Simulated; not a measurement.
**Li (P2_13): convergence test of the k-point mesh from a Python script**

How fine a k-point mesh does Li (P2_13) need? A script is to give a convergence test of the k-point mesh; the system is Li (P2_13).

All numbers are computed with an electronic-structure code, driven from Python. Level of theory: DFT PBEsol, plane waves, PAW.

## (1) The system

It takes space group P2_13 (No. 198, cubic). The conventional cell has a = 4.454 Å, b = 4.454 Å, c = 4.454 Å, α = 90.00°, β = 90.00°, γ = 90.00°. Li (site symmetry 3) is surrounded by 6 Li at 2.73 Å.

The script reads POSCAR_li:

```text
Li
1.0
   4.45444033    0.00000000    0.00000000
   0.00000000    4.45444033    0.00000000
   0.00000000    0.00000000    4.45444033
Li
4
Direct
   0.87456800    0.12543200    0.62543200
   0.37456800    0.37456800    0.37456800
   0.12543200    0.62543200    0.87456800
   0.62543200    0.87456800    0.12543200
```

## (2) The script

Input file kconv.py:

```python
import warnings

import dft as az
from ase.io import read
from tabulate import tabulate

XC = "PBEsol"

warnings.simplefilter("ignore", az.DeckWarning)

atoms = read("POSCAR_li", format="vasp")
crystal = az.Crystal.from_ase(atoms)

job = crystal.calculation()
job = job.functional(XC)
job = job.occupations(az.OccupationsMethod.GAUSSIAN, width=100 * az.meV)
job = job.pseudopotentials("paw")

rows = []
for value in [0.8, 0.6, 0.5, 0.4, 0.33]:
    summary = job.kpoints(spacing=value).run(threads=1, backend="cpu").report
    rows.append((value, summary["free_energy_ev"] / len(summary["lattice"]["sites"]), summary["n_iterations"], summary["n_kpoints"]))

print(tabulate(rows, headers=["spacing (1/A)", "F/atom (eV)", "iterations", "k-points"], floatfmt=".4f", tablefmt="plain"))

for row in rows[:-1]:
    shift = 1000 * (row[1] - rows[-1][1])
    print(f"{row[0]}: {shift:+.2f} meV/atom" + ("  (within 5 meV)" if abs(shift) < 5 else ""))
```

## (3) The input behind the calls

The engine receives this input (first run):

```yaml
crystal:
  lattice:
    - [4.45444033, 0.0, 0.0]
    - [0.0, 4.45444033, 0.0]
    - [0.0, 0.0, 4.45444033]
  atoms:
    - { symbol: Li, position: [0.874568, 0.125432, 0.625432] }
    - { symbol: Li, position: [0.374568, 0.374568, 0.374568] }
    - { symbol: Li, position: [0.125432, 0.625432, 0.874568] }
    - { symbol: Li, position: [0.625432, 0.874568, 0.125432] }
kpoints:
  mp_grid:
    kspacing: 0.8
hamiltonian:
  xc: pbesol
  pseudopotentials:
    kind: paw
scf:
  occupations:
    method: gaussian
    width: 0.1
```

## (4) Launch

Command:

```console
$ python kconv.py
```

Standard output:

```text
  spacing (1/A)    F/atom (eV)    iterations    k-points
         0.8000      -202.7156             6           4
         0.6000      -202.6879             6           4
         0.5000      -202.6879             6           4
         0.4000      -202.7135             6          11
         0.3300      -202.7320             6          11
0.8: +16.42 meV/atom
0.6: +44.13 meV/atom
0.5: +44.13 meV/atom
0.4: +18.51 meV/atom
```

Run time: 3.3 s. Hardware: 1 thread of Arm Neoverse V1, shared host; peak memory 0.38 GiB.

## (5) Inputs of later runs

The engine's inputs for some of the other runs:

Run 3, against run 1:

```diff
@@ -13 +13 @@
-    kspacing: 0.8
+    kspacing: 0.5
```

Run 4, against run 1:

```diff
@@ -13 +13 @@
-    kspacing: 0.8
+    kspacing: 0.4
```

Run 5, against run 1:

```diff
@@ -13 +13 @@
-    kspacing: 0.8
+    kspacing: 0.33
```

## (6) The runs side by side

One row for each of the 5 runs:

| run | k spacing | energy from run 5 (meV/atom) | SCF cycles | CPU time (s) |
| --- | --- | --- | --- | --- |
| 1 | 0.8 | 16.42 | 6 | 0.29 |
| 2 | 0.6 | 44.13 | 6 | 0.31 |
| 3 | 0.5 | 44.13 | 6 | 0.31 |
| 4 | 0.4 | 18.51 | 6 | 0.67 |
| 5 | 0.33 | 0.00 | 6 | 0.75 |

Energies are free energies F = E - TS of the smeared occupations. 

## (7) Results

| quantity | value |
| --- | --- |
| runs compared | 5 |
| last run but one, from the last | +18.51 meV/atom |
| within 5 meV/atom of the last run from | no earlier run |

In words: The last two runs still differ by 18.5 meV/atom, so the sweep hasn't reached convergence. Notes:
- Within a few hundredths of an angstrom the cell has the higher group P4_132; the lower one is a small distortion.
- The free energy holds a sizeable smearing term, which stands for no physical temperature.
- This isn't the structure that Li takes at ambient conditions.
- Shifts are counted from the finest mesh, which is itself no proven limit. The structure needn't be the phase that is stable at ambient conditions.
